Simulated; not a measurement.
**B⁺ in [He] 2s2: an all-electron calculation**

Aim: the levels, the sizes of the orbitals and the parts of the energy of the boron ion B+.

The numbers are computed with a radial shooting solver on a logarithmic mesh, Libxc functionals (scalar-relativistic Kohn-Sham, LDA (Slater exchange, Perdew-Wang correlation), spin-polarised, spherical densities, point nucleus), except any that are marked as measured or tabulated.

## Step 1: What is computed

```
element       : boron (Z = 5)
charge        : +1
electrons     : 4
configuration : [He] 2s2
```

The outer shells:

B⁺
```
[He] core
2s [↑↓]
```

## Step 2: Self-consistent calculation

Settings of this run:

```text
Z 5
configuration [He] 2s2 2p0 3s0
relativity scalar-relativistic
functional lda,pw
spin polarised
nucleus point
c 137.035999084
```

What does the calculation give?

As calculated:

| quantity | value |
| --- | --- |
| total energy | -24.04481 hartree |
| exchange-correlation share of it | 13.58 % |
| −T/E | 0.9939 |
| highest occupied level | 2s, -19.411 eV |
| most extended occupied level | 2s up, <r> = 1.79 bohr |
| radius at density 0.001 e/bohr³ | 3.34 bohr |
| maxima of the radial density | 2 |
| ionisation energy, NIST | 25.155 (exp.) eV |

**Reading.** 2 principal shells are occupied and 2 maxima appear in the radial density. The top level binds by 19.411 eV, 77 % of the NIST ionisation energy of 25.155 eV; the potential of a semilocal functional falls off too fast, so its top eigenvalue is too shallow. 

**Sources of the measured values.**

NIST reports: ionisation energy of B⁺ 25.1548 eV.

The run behind this needed 0.07 s of wall time on one thread (processor not recorded).
